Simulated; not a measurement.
# C5HClF6O2Sn: one molecule under many settings, part 2 of 2

Gaussian basis; the settings change from run to run. Earlier steps stand in the parts before.

**6. wB97X/ANO-RCC-VTZP**

Options: finite nuclei, the search for lower states set to full.

File in.yaml:

```yaml
crystal:
  periodic: [false, false, false]
  atoms:
    - {symbol: F, position_ang: [0.201178, 2.969368, -0.393377]}
    - {symbol: C, position_ang: [-0.848118, 2.299466, -0.865947]}
    - {symbol: F, position_ang: [-1.947648, 2.810185, -0.313318]}
    - {symbol: F, position_ang: [-0.908245, 2.493806, -2.177948]}
    - {symbol: C, position_ang: [-0.771019, 0.793977, -0.557902]}
    - {symbol: C, position_ang: [0.267218, 0.329743, 0.239991]}
    - {symbol: C, position_ang: [0.339873, -0.988286, 0.673265]}
    - {symbol: C, position_ang: [1.441735, -1.375396, 1.674985]}
    - {symbol: F, position_ang: [0.884840, -1.722073, 2.834878]}
    - {symbol: F, position_ang: [2.291346, -0.376654, 1.906883]}
    - {symbol: F, position_ang: [2.133570, -2.410867, 1.215159]}
    - {symbol: O, position_ang: [-0.416636, -1.947085, 0.381297]}
    - {symbol: Sn, position_ang: [-1.869969, -2.030778, -1.248842]}
    - {symbol: Cl, position_ang: [-0.110577, -2.040207, -2.850209]}
    - {symbol: O, position_ang: [-1.718446, 0.141289, -1.061215]}
    - {symbol: H, position_ang: [1.008098, 1.030812, 0.586400]}
basis:
  gaussian: {orbitals: ANO-RCC-VTZP, nuclear_model: gaussian}
hamiltonian: {xc: {name: wB97X}}
scf: {lower_state_search: full}
output: {forces: true}
```

Started as:

```bash
> dft run in.yaml --threads 11 --pin off --events-out ev --progress --plain --max-ram 110592MiB --backend cuda --devices 0, --max-vram 75GiB
```

The program printed, shortened:

```text
Functional definition: wB97X
  name "wB97X"
  cite "Chai & Head-Gordon, J. Chem. Phys. 128, 084106 (2008) doi:10.1063/1.2834918"
  cite "Becke, J. Chem. Phys. 107, 8554 (1997) doi:10.1063/1.475007"
[...]
  # The coefficients of nought are those of the uniform gas.
[...]
      + exact_x_lr(omega)
[...]
      + integral(e_c_pw_opposite_spin*poly(b97_u_opposite, 1, cos1, cos2, cos3, cos4))
3872 factors; their error is unknown
727 factors; integrals over basis functions are off by at most 7.3e-6 eV
[...]
mean field -206259.77258660 eV, -7579.9068346621 hartree, gradient 2.5e-5 eV, S^2 0.000000; 0 other end points of the search recorded, 0 dependent functions left out
[...]
reference -206259.77249988 eV, -7579.9068314753 hartree; 84, 84 occupied and 422, 422 virtual orbitals, 3872 factors
Total energy: -206259.77249988 eV, -7579.9068314753 hartree
Relativity: scalar
[...]
Atom 6 at     0.339873    -0.988286     0.673265 Å, force    -0.078976    -0.002840    -0.055597 eV/Å
Atom 7 at     1.441735    -1.375396     1.674985 Å, force    -0.020538     0.003389    -0.030657 eV/Å
Atom 8 at     0.884840    -1.722073     2.834878 Å, force    -0.063316    -0.035082     0.126071 eV/Å
Atom 9 at     2.291346    -0.376654     1.906883 Å, force     0.095577     0.099965     0.032407 eV/Å
Atom 10 at     2.133570    -2.410867     1.215159 Å, force     0.077680    -0.112590    -0.051414 eV/Å
Atom 11 at    -0.416636    -1.947085     0.381297 Å, force     0.004952     0.072454    -0.017056 eV/Å
Atom 12 at    -1.869969    -2.030778    -1.248842 Å, force    -0.074650    -0.076806    -0.043861 eV/Å
Atom 13 at    -0.110577    -2.040207    -2.850209 Å, force     0.006154     0.008842     0.007370 eV/Å
Atom 14 at    -1.718446     0.141289    -1.061215 Å, force     0.059231    -0.014743     0.042543 eV/Å
Atom 15 at     1.008098     1.030812     0.586400 Å, force    -0.032016    -0.031351    -0.016638 eV/Å
Dipole moment:    -0.406674    -0.046259     0.300591 e Å
```

Run time: 12 s. Hardware: 1 × H100 with 11 threads of AMD EPYC 7R13, shared host; peak host memory 2.7 GiB.

Largest force 0.146 eV/Å, dipole 2.44 D.

**7. r2SCANh/def2-SVP**

Options: atoms shaken by 0.15 Å.

File in.yaml:

```yaml
crystal:
  periodic: [false, false, false]
  atoms:
    - {symbol: F, position_ang: [0.295099, 2.864835, -0.402714]}
    - {symbol: C, position_ang: [-0.835531, 2.103916, -0.774029]}
    - {symbol: F, position_ang: [-2.130586, 3.039202, -0.332853]}
    - {symbol: F, position_ang: [-0.866095, 2.390930, -1.875703]}
    - {symbol: C, position_ang: [-0.630472, 0.940716, -0.592175]}
    - {symbol: C, position_ang: [0.142561, 0.486866, 0.109930]}
    - {symbol: C, position_ang: [0.148851, -1.115551, 0.991055]}
    - {symbol: C, position_ang: [1.250082, -1.268057, 1.318988]}
    - {symbol: F, position_ang: [0.926328, -1.796948, 2.910823]}
    - {symbol: F, position_ang: [2.170762, -0.358999, 1.917600]}
    - {symbol: F, position_ang: [2.100819, -2.434454, 1.461658]}
    - {symbol: O, position_ang: [-0.178425, -1.998590, 0.236034]}
    - {symbol: Sn, position_ang: [-1.963905, -1.725554, -0.960077]}
    - {symbol: Cl, position_ang: [-0.073278, -2.205965, -2.633597]}
    - {symbol: O, position_ang: [-1.861298, 0.176870, -1.086042]}
    - {symbol: H, position_ang: [1.036031, 1.067102, 0.754313]}
basis:
  gaussian: {orbitals: def2-SVP}
hamiltonian: {xc: {name: r2SCANh}}
output: {forces: true}
```

Started as:

```bash
> dft run in.yaml --threads 11 --pin off --events-out ev --progress --plain --max-ram 110592MiB --backend cpu
```

The program printed, shortened:

```text
Functional definition: r2SCANh
  name "r2SCANh"
  cite "Bursch, Neugebauer, Ehlert & Grimme, J. Chem. Phys. 156, 134105 (2022) doi:10.1063/5.0086040"
  cite "Furness, Kaplan, Ning, Perdew & Sun, J. Phys. Chem. Lett. 11, 8208 (2020) doi:10.1021/acs.jpclett.0c02405"
  cite "Furness, Kaplan, Ning, Perdew & Sun, J. Phys. Chem. Lett. 11, 9248 (2020) doi:10.1021/acs.jpclett.0c03077"
  parent r2scan
[...]
2305 factors; integrals over basis functions are off by at most 1.1e-3 eV
[...]
mean field -43897.90715706 eV, -1613.2183329517 hartree, gradient 5.3e-5 eV, S^2 0.000000; 2 other end points of the search recorded, 0 dependent functions left out
[...]
reference -43897.90716535 eV, -1613.2183332566 hartree; 70, 70 occupied and 161, 161 virtual orbitals, 2305 factors
Total energy: -43897.90716535 eV, -1613.2183332566 hartree
[...]
Atom 6 at     0.148851    -1.115551     0.991055 Å, force   -17.093505     7.845490   -10.830689 eV/Å
Atom 7 at     1.250082    -1.268057     1.318988 Å, force    28.966724    -5.742357    18.950928 eV/Å
Atom 8 at     0.926328    -1.796948     2.910823 Å, force    -3.254892     1.342868     0.330930 eV/Å
Atom 9 at     2.170762    -0.358999     1.917600 Å, force    -2.260966     0.163123    -3.593251 eV/Å
Atom 10 at     2.100819    -2.434454     1.461658 Å, force    -1.206533     1.675587    -5.196403 eV/Å
Atom 11 at    -0.178425    -1.998590     0.236034 Å, force    -3.756815    -4.229419    -1.577020 eV/Å
Atom 12 at    -1.963905    -1.725554    -0.960077 Å, force    -0.384766    -3.281028    -1.716425 eV/Å
Atom 13 at    -0.073278    -2.205965    -2.633597 Å, force    -0.760061     0.239975     0.667164 eV/Å
Atom 14 at    -1.861298     0.176870    -1.086042 Å, force     2.577600     3.806379     1.088940 eV/Å
Atom 15 at     1.036031     1.067102     0.754313 Å, force    -2.703728    -1.311120    -2.285230 eV/Å
Dipole moment:    -0.377581    -0.320936     0.025043 e Å
```

Run time: 7.5 s. Hardware: 11 threads of AMD EPYC 7R13, shared host; peak memory 1.1 GiB.

Largest force 35.088 eV/Å, dipole 2.38 D.

**8. B3LYP5/ANO-RCC-VTZP**

Options: the search for lower states set to full.

File in.yaml:

```yaml
crystal:
  periodic: [false, false, false]
  atoms:
    - {symbol: F, position_ang: [0.201178, 2.969368, -0.393377]}
    - {symbol: C, position_ang: [-0.848118, 2.299466, -0.865947]}
    - {symbol: F, position_ang: [-1.947648, 2.810185, -0.313318]}
    - {symbol: F, position_ang: [-0.908245, 2.493806, -2.177948]}
    - {symbol: C, position_ang: [-0.771019, 0.793977, -0.557902]}
    - {symbol: C, position_ang: [0.267218, 0.329743, 0.239991]}
    - {symbol: C, position_ang: [0.339873, -0.988286, 0.673265]}
    - {symbol: C, position_ang: [1.441735, -1.375396, 1.674985]}
    - {symbol: F, position_ang: [0.884840, -1.722073, 2.834878]}
    - {symbol: F, position_ang: [2.291346, -0.376654, 1.906883]}
    - {symbol: F, position_ang: [2.133570, -2.410867, 1.215159]}
    - {symbol: O, position_ang: [-0.416636, -1.947085, 0.381297]}
    - {symbol: Sn, position_ang: [-1.869969, -2.030778, -1.248842]}
    - {symbol: Cl, position_ang: [-0.110577, -2.040207, -2.850209]}
    - {symbol: O, position_ang: [-1.718446, 0.141289, -1.061215]}
    - {symbol: H, position_ang: [1.008098, 1.030812, 0.586400]}
basis:
  gaussian: {orbitals: ANO-RCC-VTZP}
hamiltonian: {xc: {name: B3LYP5}}
scf: {lower_state_search: full}
output: {forces: true}
```

Started as:

```bash
> dft run in.yaml --threads 11 --pin off --events-out ev --progress --plain --max-ram 110592MiB --backend cuda --devices 0, --max-vram 75GiB
```

The program printed, shortened:

```text
Functional definition: B3LYP5
  name "B3LYP5"
  cite "Stephens, Devlin, Chabalowski & Frisch, J. Phys. Chem. 98, 11623 (1994) doi:10.1021/j100096a001"
  cite "Becke, Phys. Rev. A 38, 3098 (1988) doi:10.1103/PhysRevA.38.3098"
  cite "Lee, Yang & Parr, Phys. Rev. B 37, 785 (1988) doi:10.1103/PhysRevB.37.785"
  cite "Vosko, Wilk & Nusair, Can. J. Phys. 58, 1200 (1980) doi:10.1139/p80-159"
[...]
3922 factors; their error is unknown
[...]
mean field -206248.34047981 eV, -7579.4867124869 hartree, gradient 3.3e-5 eV, S^2 0.000000; 0 other end points of the search recorded, 0 dependent functions left out
[...]
reference -206248.34090677 eV, -7579.4867281770 hartree; 84, 84 occupied and 422, 422 virtual orbitals, 3922 factors
Total energy: -206248.34090677 eV, -7579.4867281770 hartree
Relativity: scalar
[...]
Atom 6 at     0.339873    -0.988286     0.673265 Å, force     0.129638     0.150640     0.073572 eV/Å
Atom 7 at     1.441735    -1.375396     1.674985 Å, force    -0.176069     0.086039    -0.184996 eV/Å
Atom 8 at     0.884840    -1.722073     2.834878 Å, force    -0.175518    -0.128521     0.422002 eV/Å
Atom 9 at     2.291346    -0.376654     1.906883 Å, force     0.310197     0.319528     0.102422 eV/Å
Atom 10 at     2.133570    -2.410867     1.215159 Å, force     0.257484    -0.362377    -0.139993 eV/Å
Atom 11 at    -0.416636    -1.947085     0.381297 Å, force    -0.092392    -0.213174     0.042677 eV/Å
Atom 12 at    -1.869969    -2.030778    -1.248842 Å, force    -0.471352    -0.267622     0.037927 eV/Å
Atom 13 at    -0.110577    -2.040207    -2.850209 Å, force     0.269466    -0.046277    -0.309966 eV/Å
Atom 14 at    -1.718446     0.141289    -1.061215 Å, force    -0.215858    -0.014808    -0.094693 eV/Å
Atom 15 at     1.008098     1.030812     0.586400 Å, force    -0.065259    -0.065025    -0.035350 eV/Å
Dipole moment:    -0.410907    -0.061033     0.282983 e Å
```

It took 8 s on 1 × H100 with 11 threads of AMD EPYC 7R13, shared host; peak host memory 2.4 GiB.

Largest force 0.543 eV/Å, dipole 2.41 D.

**9. All runs side by side**

| level | charge | multiplicity | geometry | functions | energy (eV) | time |
| --- | --- | --- | --- | --- | --- | --- |
| wB97M-V/def2-mTZVP | 0 | 1 | shaken | 318 | -43932.636 | 2.7 s |
| r2SCAN50/def2-TZVP | 0 | 1 | relaxed | 496 | -43946.647 | 2.3 s |
| CAM-B3LYP/def2-TZVPD | 0 | 1 | shaken | 616 | -43946.017 | 12 s |
| B2PLYP/def2-TZVP | 0 | 1 | relaxed | 496 | -43940.440 | 6.5 s |
| wB97X/ANO-RCC-VTZP | 0 | 1 | relaxed | 506 | -206259.772 | 12 s |
| r2SCANh/def2-SVP | 0 | 1 | shaken | 231 | -43897.907 | 7.5 s |
| B3LYP5/ANO-RCC-VTZP | 0 | 1 | relaxed | 506 | -206248.341 | 8 s |

**10. Outcome**

This closing draws on all 2 parts.

```
                                         quantity                      value
                                             runs                          7
                                         quickest  r2SCAN50/def2-TZVP, 2.3 s
                                          slowest   wB97X/ANO-RCC-VTZP, 12 s
spread of total energies, same state and geometry                162319.3 eV
                  dipole, same state and geometry             2.41 to 2.44 D
```

In words: wB97X/ANO-RCC-VTZP took 5 times as long as r2SCAN50/def2-TZVP. The jobs differ in tasks and options as well as level. The totals spread over 162319 eV; they can't be compared across methods or bases. Some of these runs are scalar-relativistic and others not, which shifts the totals of all-electron atoms past neon by eV; core potentials, where a basis has them, take the core out of the total altogether. At the PBE0-D4/def2-TZVP geometry and in the same state, runs without warnings or point charges leave forces up to 0.54 eV/Å (B3LYP5/ANO-RCC-VTZP), against 35.1 eV/Å where the atoms were moved. At that geometry and state the dipole changes by 1 % between the lowest and highest value.
